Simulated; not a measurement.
**Mo2C: energies, forces and stress near the listed structure**

A set of self-consistent runs on Mo2C under moves of single atoms, distortions that keep the symmetry, other functionals, to map its energy surface near the listed cell.

Method: DFT PBEsol, scalar-relativistic, plane waves, PAW.

## (1) The structure to begin with

It takes space group P-3m1 (No. 164, trigonal). The conventional cell has a = 3.056 Å, b = 3.056 Å, c = 4.639 Å, α = 90.00°, β = 90.00°, γ = 120.00°. Mo (site symmetry 3m) is surrounded by 3 C at 2.11 Å. Around C (site symmetry -3m) lie 6 Mo at 2.11 Å.

As a file:

```
Mo C
1.0
     3.05605    0.00000    0.00000
    -1.52802    2.64662    0.00000
     0.00000    0.00000    4.63896
Mo C
2 1
Direct
  0.33333 0.66667 0.24977
  0.66667 0.33333 0.75023
  0.00000 0.00000 0.50000
```

The structure comes from the Materials Project (structure only).

## (2) A distortion that keeps the symmetry

What differs from the listed cell: strain xx, yy, zz, yz, xz, xy = -1.2, -1.2, +0.3, +0.0, +0.0, +0.0 %; atoms moved by 0.03 Å root mean square, at most 0.04 Å.

Input file input.yaml:

```yaml
crystal:
  lattice:
    - [3.0200799966, 0.0, 0.0]
    - [-1.5100399983, 2.6154659985, 0.0]
    - [0.0, 0.0, 4.6539406806]
  atoms:
    - { symbol: Mo, position: [0.33333333, 0.66666667, 0.2576888197] }
    - { symbol: Mo, position: [0.66666667, 0.33333333, 0.7423111803] }
    - { symbol: C, position: [0.0, 0.0, 0.5] }
basis:
  ecutwfc: 420
kpoints:
  mp_grid: { grid: [15, 15, 10] }
hamiltonian:
  xc: pbesol
scf:
  occupations: { method: gaussian, width: 0.1 }
output:
  forces: true
  stress: true
  eigenvalues: true
  populations: true
```

On the command line:

```console
> dft run input.yaml --threads 1 --pin off --max-ram 1331MiB --backend cpu --events-out ev --progress --plain --runs-dir out
```

Standard output, shortened:

```text
Warning: RAYON_NUM_THREADS=1 ignored (pool sized by the plan → 1); use --threads N
[...]
Pseudopotentials: kind: paw
Pseudopotential: Mo, paw, valence charge 14, recommended cutoff 420 eV (normal), Mo.paw
Pseudopotential: C, paw, valence charge 4, recommended cutoff 420 eV (normal), C.paw
Functional definition: PBEsol
[...]
Crystal: 3 atoms, lattice volume = 36.761 Å³
Basis set: ecut = 420 eV, 711 PW (Γ), exchange–correlation on 48×48×64 points (8 copies of the dense FFT grid, shifted against one another)
Bands: 20, of which v1, the nominal top of the filled ones, is band 16 counted from 1 (15 counted from 0)
Symmetry: 12 space group operations
Space group: P-3m1 (ITA 164), of the structure as read, at distance tolerance 3.3e-5 Å
k-points: 238 of 2250
[...]
SCF iter   1: F=—  HF=-10041.965806 eV  |F-HF|=—  |Δ(HF+E_count)|=         —  Δρ=9.13e-3  dr2=2.45e-2  ethr=1.77e-3  ⟨swp⟩=5.2  Hψ=21916  notcnv=0
[...]
SCF iter   7: F=-10041.959451 eV  HF=-10041.959451 eV  |F-HF|=6.17e-10  |Δ(HF+E_count)|=   1.01e-8  Δρ=2.27e-6  dr2=1.26e-9  ethr=3.13e-10  ⟨swp⟩=4.7  Hψ=16005  notcnv=0
[...]
SCF converged after 7 iterations
Free energy (F): -10041.959451 eV
[...]
E sigma→0 (E₀):  -10041.955884 eV
Entropy (-TS):   -0.007134 eV (-2.378 meV/atom)
Fermi energy:    20.205727 eV
[...]
--- Forces (eV/Å), atoms counted from 1 ---
  atom   1  Mo    -0.00000000     0.00000000    -1.25505249
  atom   2  Mo     0.00000000    -0.00000000     1.25505249
  atom   3  C      0.00000000    -0.00000000     0.00000000
[...]
--- Stress (GPa, compression-positive) ---
        5.696695       0.000000      -0.000000
       -0.000000       5.696695      -0.000000
       -0.000000      -0.000000       1.987339
  P = ⅓ Tr σ = 4.4602 GPa (44.602 kbar)
--- Band table (eV; the first three rows and the last of 238) ---
  k-point 0: bands = ["-41.3078", "-41.1277", "-15.9458", "-15.1568", "-15.1568", "-15.0064", "-15.0064", "-14.8530", "7.0125", "12.6370", "14.7830", "14.7830", "17.6148", "18.7188", "18.7188", "18.8034", "19.2625", "19.2625", "20.9457", "20.9457"]
[...]
--- Löwdin populations: 3 sites ---
  site symbol       q [e]
     0     Mo     13.6596
     1     Mo     13.6596
     2      C      4.5319
  spilling = 0.004656 (of n_electrons = 32.000000)
```

Wall time 13 s (1 thread of an Arm CPU, shared host); peak memory 0.4 GiB.

Per atom:

```csv
atom,Löwdin electrons
Mo1,13.66
Mo2,13.66
C3,4.53
```

## (3) One atom moved

Against the listed cell: atom 3 (C) moved by 0.09 Å.

Input file input.yaml:

```yaml
crystal:
  lattice:
    - [3.0560497016, 0.0, 0.0]
    - [-1.5280248508, 2.6466166768, 0.0]
    - [0.0, 0.0, 4.63895685]
  atoms:
    - { symbol: Mo, position: [0.33333333, 0.66666667, 0.24976843] }
    - { symbol: Mo, position: [0.66666667, 0.33333333, 0.75023157] }
    - { symbol: C, position: [-0.0118988548, -0.0303028394, 0.4914592868] }
basis:
  ecutwfc: 420
kpoints:
  mp_grid: { grid: [15, 15, 8] }
hamiltonian:
  xc: pbesol
scf:
  occupations: { method: gaussian, width: 0.1 }
output:
  forces: true
  stress: true
  eigenvalues: true
```

On the command line:

```console
> dft run input.yaml --threads 1 --pin off --max-ram 1331MiB --backend cpu --events-out ev --progress --plain --runs-dir out
```

Standard output, shortened:

```text
Warning: RAYON_NUM_THREADS=1 ignored (pool sized by the plan → 1); use --threads N
[...]
Pseudopotentials: kind: paw
Pseudopotential: Mo, paw, valence charge 14, recommended cutoff 420 eV (normal), Mo.paw
Pseudopotential: C, paw, valence charge 4, recommended cutoff 420 eV (normal), C.paw
Functional definition: PBEsol
[...]
Crystal: 3 atoms, lattice volume = 37.521 Å³
Basis set: ecut = 420 eV, 735 PW (Γ), exchange–correlation on 48×48×64 points (8 copies of the dense FFT grid, shifted against one another)
Bands: 20, of which v1, the nominal top of the filled ones, is band 16 counted from 1 (15 counted from 0)
Symmetry: 1 space group operations
Space group: P1 (ITA 1), of the structure as read, at distance tolerance 3.3e-5 Å
k-points: 901 of 1800 (time reversal used)
[...]
SCF iter   7: F=-10041.937297 eV  HF=-10041.937297 eV  |F-HF|=3.22e-9  |Δ(HF+E_count)|=   1.65e-8  Δρ=4.92e-6  dr2=6.33e-9  ethr=3.13e-10  ⟨swp⟩=4.7  Hψ=59927  notcnv=0
[...]
SCF converged after 7 iterations
Free energy (F): -10041.937297 eV
[...]
E sigma→0 (E₀):  -10041.934226 eV
Entropy (-TS):   -0.006143 eV (-2.048 meV/atom)
Fermi energy:    19.733764 eV
[...]
--- Forces (eV/Å), atoms counted from 1 ---
  atom   1  Mo     0.10092209    -0.59961850    -0.25086990
  atom   2  Mo     0.05482647    -0.61347061    -0.35082966
  atom   3  C     -0.15574674     1.21307869     0.60169481
[...]
--- Stress (GPa, compression-positive) ---
       -5.143610      -0.102801      -0.178123
       -0.102801      -5.922032      -0.098447
       -0.178123      -0.098447      -4.411938
  P = ⅓ Tr σ = -5.1592 GPa (-51.592 kbar)
--- Band table (eV; the first three rows and the last of 901) ---
  k-point 0: bands = ["-41.7639", "-41.5975", "-16.3549", "-15.6447", "-15.6366", "-15.4846", "-15.4814", "-15.3298", "6.6916", "12.4631", "14.6790", "14.6917", "17.2377", "18.3980", "18.4507", "18.4624", "18.6449", "18.6495", "20.2856", "20.2948"]
[...]
```

It took 67 s on 1 thread of an Arm CPU, shared host; peak memory 0.87 GiB.

Sizes of the forces (eV/Å): Mo1 0.66, Mo2 0.71, C3 1.36.

## (4) One atom moved

The change: atom 1 (Mo) moved by 0.38 Å.

Changes to input.yaml since step 3:

```diff
@@ -6,5 +6,5 @@
   atoms:
-    - { symbol: Mo, position: [0.33333333, 0.66666667, 0.24976843] }
+    - { symbol: Mo, position: [0.2582603892, 0.5277836942, 0.2341873409] }
     - { symbol: Mo, position: [0.66666667, 0.33333333, 0.75023157] }
-    - { symbol: C, position: [-0.0118988548, -0.0303028394, 0.4914592868] }
+    - { symbol: C, position: [0.0, 0.0, 0.5] }
 basis:
@@ -21 +21,2 @@
   eigenvalues: true
+  populations: true
```

On the command line:

```console
> dft run input.yaml --threads 1 --pin off --max-ram 1331MiB --backend cpu --events-out ev --progress --plain --runs-dir out
```

Standard output, shortened:

```text
Warning: RAYON_NUM_THREADS=1 ignored (pool sized by the plan → 1); use --threads N
[...]
Pseudopotentials: kind: paw
Pseudopotential: Mo, paw, valence charge 14, recommended cutoff 420 eV (normal), Mo.paw
Pseudopotential: C, paw, valence charge 4, recommended cutoff 420 eV (normal), C.paw
Functional definition: PBEsol
[...]
Crystal: 3 atoms, lattice volume = 37.521 Å³
Basis set: ecut = 420 eV, 735 PW (Γ), exchange–correlation on 48×48×64 points (8 copies of the dense FFT grid, shifted against one another)
Bands: 20, of which v1, the nominal top of the filled ones, is band 16 counted from 1 (15 counted from 0)
Symmetry: 1 space group operations
Space group: P1 (ITA 1), of the structure as read, at distance tolerance 3.3e-5 Å
k-points: 901 of 1800 (time reversal used)
[...]
Free energy (F): -10041.231419 eV
[...]
E sigma→0 (E₀):  -10041.226520 eV
Entropy (-TS):   -0.009798 eV (-3.266 meV/atom)
Fermi energy:    19.603967 eV
[...]
--- Forces (eV/Å), atoms counted from 1 ---
  atom   1  Mo     0.00613575     4.28221713    -0.83940413
  atom   2  Mo     0.01868798    -0.54526238    -0.04956558
  atom   3  C     -0.02482412    -3.73691351     0.88894260
[...]
--- Stress (GPa, compression-positive) ---
       -7.463518      -0.130517      -0.049172
       -0.130517       1.676473     -15.549283
       -0.049172     -15.549285      10.050678
  P = ⅓ Tr σ = 1.4212 GPa (14.212 kbar)
--- Band table (eV; the first three rows and the last of 901) ---
  k-point 0: bands = ["-41.7372", "-41.5407", "-16.3964", "-15.6886", "-15.5607", "-15.5181", "-15.3599", "-15.2563", "6.8193", "12.6134", "14.7899", "14.9166", "16.9804", "17.5157", "17.9308", "18.8474", "19.0576", "19.2073", "19.7986", "21.5162"]
[...]
--- Löwdin populations: 3 sites ---
  site symbol       q [e]
     0     Mo     13.6628
     1     Mo     13.6520
     2      C      4.5400
  spilling = 0.004539 (of n_electrons = 32.000000)
```

It took 89 s on 1 thread of an Arm CPU, shared host; peak memory 0.86 GiB.

By site:

```csv
atom,Löwdin electrons
Mo1,13.66
Mo2,13.65
C3,4.54
```

## (5) A change within the space group

Against the listed cell: strain xx, yy, zz, yz, xz, xy = +1.8, +1.8, -1.2, +0.0, +0.0, +0.0 %; atoms moved by 0.25 Å root mean square, at most 0.31 Å.

Input file input.yaml:

```yaml
crystal:
  lattice:
    - [3.1122810161, 0.0, 0.0]
    - [-1.5561405081, 2.6953144237, 0.0]
    - [0.0, 0.0, 4.5851449505]
  atoms:
    - { symbol: Mo, position: [0.33333333, 0.66666667, 0.1837651823] }
    - { symbol: Mo, position: [0.66666667, 0.33333333, 0.8162348177] }
    - { symbol: C, position: [0.0, 0.0, 0.5] }
basis:
  ecutwfc: 420
kpoints:
  mp_grid: { grid: [15, 15, 10] }
hamiltonian:
  xc: pbesol
scf:
  occupations: { method: gaussian, width: 0.1 }
output:
  forces: true
  stress: true
  eigenvalues: true
```

On the command line:

```console
> dft run input.yaml --threads 1 --pin off --max-ram 1331MiB --backend cpu --events-out ev --progress --plain --runs-dir out
```

Standard output, shortened:

```text
Warning: RAYON_NUM_THREADS=1 ignored (pool sized by the plan → 1); use --threads N
[...]
Pseudopotentials: kind: paw
Pseudopotential: Mo, paw, valence charge 14, recommended cutoff 420 eV (normal), Mo.paw
Pseudopotential: C, paw, valence charge 4, recommended cutoff 420 eV (normal), C.paw
Functional definition: PBEsol
[...]
Crystal: 3 atoms, lattice volume = 38.463 Å³
Basis set: ecut = 420 eV, 735 PW (Γ), exchange–correlation on 48×48×64 points (8 copies of the dense FFT grid, shifted against one another)
Bands: 20, of which v1, the nominal top of the filled ones, is band 16 counted from 1 (15 counted from 0)
Symmetry: 12 space group operations
Space group: P-3m1 (ITA 164), of the structure as read, at distance tolerance 3.4e-5 Å
k-points: 238 of 2250
[...]
SCF iter   1: F=—  HF=-10039.632492 eV  |F-HF|=—  |Δ(HF+E_count)|=         —  Δρ=1.64e-2  dr2=2.02e-1  ethr=1.77e-3  ⟨swp⟩=5.1  Hψ=20984  notcnv=0
[...]
SCF converged after 7 iterations
Free energy (F): -10039.592536 eV
[...]
E sigma→0 (E₀):  -10039.587650 eV
Entropy (-TS):   -0.009771 eV (-3.257 meV/atom)
Fermi energy:    19.254336 eV
[...]
--- Forces (eV/Å), atoms counted from 1 ---
  atom   1  Mo     0.00000000    -0.00000000     6.61941630
  atom   2  Mo    -0.00000000     0.00000000    -6.61941630
  atom   3  C     -0.00000000     0.00000000     0.00000000
[...]
--- Stress (GPa, compression-positive) ---
      -10.688079       0.000000      -0.000000
        0.000000     -10.688079       0.000000
       -0.000000       0.000000       7.586794
  P = ⅓ Tr σ = -4.5965 GPa (-45.965 kbar)
--- Band table (eV; the first three rows and the last of 238) ---
  k-point 0: bands = ["-42.4518", "-41.9218", "-17.0995", "-16.4131", "-16.4131", "-15.8138", "-15.8138", "-15.6658", "6.7774", "12.7124", "15.9100", "15.9100", "16.2263", "16.2656", "16.2656", "18.4652", "18.4652", "18.7085", "19.8862", "19.8862"]
[...]
```

Run time: 13 s. Hardware: 1 thread of an Arm CPU, shared host; peak memory 0.42 GiB.

## (6) Functional and cell changed: r2SCAN

What differs from the listed cell: strain xx, yy, zz, yz, xz, xy = +1.0, +1.0, +1.0, +0.0, +0.0, +0.0 %.

Input file input.yaml:

```yaml
crystal:
  lattice:
    - [3.0877714975, 0.0, 0.0]
    - [-1.5438857488, 2.6740885579, 0.0]
    - [0.0, 0.0, 4.6871092221]
  atoms:
    - { symbol: Mo, position: [0.33333333, 0.66666667, 0.24976843] }
    - { symbol: Mo, position: [0.66666667, 0.33333333, 0.75023157] }
    - { symbol: C, position: [0.0, 0.0, 0.5] }
basis:
  ecutwfc: 500
kpoints:
  mp_grid: { grid: [15, 15, 10] }
hamiltonian:
  xc: r2scan
scf:
  occupations: { method: gaussian, width: 0.1 }
output:
  forces: true
  stress: true
  eigenvalues: true
```

On the command line:

```console
> dft run input.yaml --threads 1 --pin off --max-ram 1331MiB --backend cpu --events-out ev --progress --plain --runs-dir out
```

Standard output, shortened:

```text
Warning: RAYON_NUM_THREADS=1 ignored (pool sized by the plan → 1); use --threads N
[...]
Pseudopotentials: kind: paw
Pseudopotential: Mo, paw, valence charge 14, recommended cutoff 500 eV (meta_gga), Mo.paw
Pseudopotential: C, paw, valence charge 4, recommended cutoff 500 eV (meta_gga), C.paw
Functional definition: r2SCAN
[...]
Crystal: 3 atoms, lattice volume = 38.701 Å³
Basis set: ecut = 500 eV, 965 PW (Γ), exchange–correlation on 96×96×144 points (64 copies of the dense FFT grid, shifted against one another)
Bands: 20, of which v1, the nominal top of the filled ones, is band 16 counted from 1 (15 counted from 0)
Symmetry: 12 space group operations
Space group: P-3m1 (ITA 164), of the structure as read, at distance tolerance 3.4e-5 Å
k-points: 238 of 2250
[...]
SCF converged after 8 iterations
Free energy (F): -10187.030363 eV
[...]
E sigma→0 (E₀):  -10187.027170 eV
Entropy (-TS):   -0.006386 eV (-2.129 meV/atom)
Fermi energy:    19.206490 eV
[...]
--- Forces (eV/Å), atoms counted from 1 ---
  atom   1  Mo     0.00000000     0.00000000     0.27639690
  atom   2  Mo    -0.00000000     0.00000000    -0.27639690
  atom   3  C      0.00000000    -0.00000000     0.00000000
[...]
--- Stress (GPa, compression-positive) ---
       -9.479036       0.000000       0.000000
       -0.000000      -9.479036       0.000000
        0.000000       0.000000      -9.110723
  P = ⅓ Tr σ = -9.3563 GPa (-93.563 kbar)
--- Band table (eV; the first three rows and the last of 238) ---
  k-point 0: bands = ["-44.4463", "-44.2877", "-18.2270", "-17.5494", "-17.5494", "-17.4083", "-17.4083", "-17.2504", "5.3987", "11.8257", "14.0448", "14.0448", "16.3661", "17.9467", "17.9543", "17.9543", "18.1025", "18.1025", "19.7516", "19.7516"]
[...]
```

It took 24 s on 1 thread of an Arm CPU, shared host; peak memory 0.53 GiB.

## (7) A distortion that keeps the symmetry

What differs from the listed cell: strain xx, yy, zz, yz, xz, xy = -1.1, -1.1, +4.9, +0.0, +0.0, +0.0 %; atoms moved by 0.10 Å root mean square, at most 0.12 Å.

Input file input.yaml:

```yaml
crystal:
  lattice:
    - [3.0236555748, 0.0, 0.0]
    - [-1.5118277874, 2.61856254, 0.0]
    - [0.0, 0.0, 4.8681213184]
  atoms:
    - { symbol: Mo, position: [0.33333333, 0.66666667, 0.2761697291] }
    - { symbol: Mo, position: [0.66666667, 0.33333333, 0.7238302709] }
    - { symbol: C, position: [0.0, 0.0, 0.5] }
basis:
  ecutwfc: 420
kpoints:
  mp_grid: { grid: [15, 15, 10] }
hamiltonian:
  xc: pbesol
scf:
  occupations: { method: gaussian, width: 0.1 }
output:
  forces: true
  stress: true
  eigenvalues: true
```

On the command line:

```console
> dft run input.yaml --threads 1 --pin off --max-ram 1331MiB --backend cpu --events-out ev --progress --plain --runs-dir out
```

Standard output, shortened:

```text
Warning: RAYON_NUM_THREADS=1 ignored (pool sized by the plan → 1); use --threads N
[...]
Pseudopotentials: kind: paw
Pseudopotential: Mo, paw, valence charge 14, recommended cutoff 420 eV (normal), Mo.paw
Pseudopotential: C, paw, valence charge 4, recommended cutoff 420 eV (normal), C.paw
Functional definition: PBEsol
[...]
Crystal: 3 atoms, lattice volume = 38.544 Å³
Basis set: ecut = 420 eV, 725 PW (Γ), exchange–correlation on 48×48×72 points (8 copies of the dense FFT grid, shifted against one another)
Bands: 20, of which v1, the nominal top of the filled ones, is band 16 counted from 1 (15 counted from 0)
Symmetry: 12 space group operations
Space group: P-3m1 (ITA 164), of the structure as read, at distance tolerance 3.4e-5 Å
k-points: 238 of 2250
[...]
SCF iter   1: F=—  HF=-10041.576363 eV  |F-HF|=—  |Δ(HF+E_count)|=         —  Δρ=9.04e-3  dr2=2.17e-2  ethr=1.77e-3  ⟨swp⟩=5.4  Hψ=22169  notcnv=0
[...]
SCF iter   6: F=-10041.570522 eV  HF=-10041.570522 eV  |F-HF|=5.23e-9  |Δ(HF+E_count)|=   6.48e-8  Δρ=5.29e-6  dr2=1.12e-8  ethr=3.13e-10  ⟨swp⟩=6.5  Hψ=19865  notcnv=0
[...]
SCF converged after 6 iterations
Free energy (F): -10041.570522 eV
[...]
E sigma→0 (E₀):  -10041.565878 eV
Entropy (-TS):   -0.009289 eV (-3.096 meV/atom)
Fermi energy:    19.039519 eV
[...]
--- Forces (eV/Å), atoms counted from 1 ---
  atom   1  Mo    -0.00000000     0.00000000    -2.78510647
  atom   2  Mo     0.00000000    -0.00000000     2.78510647
  atom   3  C     -0.00000000     0.00000000     0.00000000
[...]
--- Stress (GPa, compression-positive) ---
        7.294905       0.000000       0.000000
        0.000000       7.294905       0.000000
        0.000000      -0.000000      -4.470456
  P = ⅓ Tr σ = 3.3731 GPa (33.731 kbar)
--- Band table (eV; the first three rows and the last of 238) ---
  k-point 0: bands = ["-42.4597", "-42.2872", "-17.0509", "-16.3133", "-16.3133", "-16.1726", "-16.1726", "-16.0544", "5.9617", "11.4266", "13.3108", "13.3108", "16.2654", "17.2790", "17.2790", "17.7809", "18.5426", "18.5426", "20.1967", "20.1967"]
[...]
```

It took 10 s on 1 thread of an Arm CPU, shared host; peak memory 0.41 GiB.

## (8) A distortion that keeps the symmetry

What differs from the listed cell: strain xx, yy, zz, yz, xz, xy = -0.6, -0.6, -6.6, +0.0, +0.0, +0.0 %; atoms moved by 0.25 Å root mean square, at most 0.31 Å.

Input file input.yaml:

```yaml
crystal:
  lattice:
    - [3.0382634923, 0.0, 0.0]
    - [-1.5191317462, 2.6312133677, 0.0]
    - [0.0, 0.0, 4.3336207101]
  atoms:
    - { symbol: Mo, position: [0.33333333, 0.66666667, 0.3157716777] }
    - { symbol: Mo, position: [0.66666667, 0.33333333, 0.6842283223] }
    - { symbol: C, position: [0.0, 0.0, 0.5] }
basis:
  ecutwfc: 420
kpoints:
  mp_grid: { grid: [15, 15, 10] }
hamiltonian:
  xc: pbesol
scf:
  occupations: { method: gaussian, width: 0.1 }
output:
  forces: true
  stress: true
  eigenvalues: true
```

On the command line:

```console
> dft run input.yaml --threads 1 --pin off --max-ram 1331MiB --backend cpu --events-out ev --progress --plain --runs-dir out
```

Standard output, shortened:

```text
Warning: RAYON_NUM_THREADS=1 ignored (pool sized by the plan → 1); use --threads N
[...]
Pseudopotentials: kind: paw
Pseudopotential: Mo, paw, valence charge 14, recommended cutoff 420 eV (normal), Mo.paw
Pseudopotential: C, paw, valence charge 4, recommended cutoff 420 eV (normal), C.paw
Functional definition: PBEsol
[...]
Crystal: 3 atoms, lattice volume = 34.644 Å³
Basis set: ecut = 420 eV, 675 PW (Γ), exchange–correlation on 48×48×60 points (8 copies of the dense FFT grid, shifted against one another)
Bands: 20, of which v1, the nominal top of the filled ones, is band 16 counted from 1 (15 counted from 0)
Symmetry: 12 space group operations
Space group: P-3m1 (ITA 164), of the structure as read, at distance tolerance 3.3e-5 Å
k-points: 238 of 2250
[...]
SCF iter   1: F=—  HF=-10038.114701 eV  |F-HF|=—  |Δ(HF+E_count)|=         —  Δρ=9.83e-3  dr2=2.87e-2  ethr=1.77e-3  ⟨swp⟩=5.8  Hψ=23320  notcnv=0
[...]
SCF iter   6: F=-10038.112361 eV  HF=-10038.112361 eV  |F-HF|=3.59e-8  |Δ(HF+E_count)|=   3.76e-7  Δρ=1.51e-5  dr2=5.55e-8  ethr=3.13e-10  ⟨swp⟩=7.8  Hψ=23819  notcnv=0
[...]
SCF converged after 6 iterations
Free energy (F): -10038.112361 eV
[...]
E sigma→0 (E₀):  -10038.108600 eV
Entropy (-TS):   -0.007521 eV (-2.507 meV/atom)
Fermi energy:    21.400482 eV
[...]
--- Forces (eV/Å), atoms counted from 1 ---
  atom   1  Mo     0.00000000     0.00000000   -12.28989960
  atom   2  Mo     0.00000000    -0.00000000    12.28989960
  atom   3  C      0.00000000     0.00000000     0.00000000
[...]
--- Stress (GPa, compression-positive) ---
      106.554330       0.000000      -0.000000
        0.000000     106.554330      -0.000000
        0.000000      -0.000000      74.711744
  P = ⅓ Tr σ = 95.9401 GPa (959.401 kbar)
--- Band table (eV; the first three rows and the last of 238) ---
  k-point 0: bands = ["-40.3549", "-39.4902", "-15.2001", "-14.4143", "-14.4143", "-13.6082", "-13.6082", "-13.1630", "8.1739", "12.5283", "13.0482", "13.0482", "17.6058", "17.6058", "18.2518", "21.9029", "21.9029", "24.1220", "24.4000", "24.6279"]
[...]
```

Wall time 10 s (1 thread of an Arm CPU, shared host); peak memory 0.4 GiB.

## (9) Results

| step | case | energy (meV/atom) | pressure (GPa) | largest force (eV/Å) | gap on the mesh (eV) |
| --- | --- | --- | --- | --- | --- |
| 2 | a distortion that keeps the symmetry | +0.0 | 4.5 | 1.26 | 0.00 |
| 3 | one atom moved | +7.2* | -5.2 | 1.36 | 0.00 |
| 4 | one atom moved | +243.1* | 1.4 | 4.36 | 0.00 |
| 5 | a change within the space group | +789.4 | -4.6 | 6.62 | 0.00 |
| 6 | functional and cell changed: r2SCAN | n/a | -9.4 | 0.28 | 0.00 |
| 7 | a distortion that keeps the symmetry | +130.0 | 3.4 | 2.79 | 0.00 |
| 8 | a distortion that keeps the symmetry | +1282.4 | 95.9 | 12.29 | 0.00 |

Energies are counted from step 2, with the smearing taken to zero; a star marks another k mesh, which can shift energies by itself, so starred rows don't rank against the others. Other atoms or functionals have another zero of energy (n/a). A gap of 0.00 means none on the mesh at this level.

Among the distorted cells of the listed formula and level the largest force, 12.29 eV/Å, comes in step 8, shared by 2 atoms. The distorted cells of the listed formula and level show no gap on the mesh.
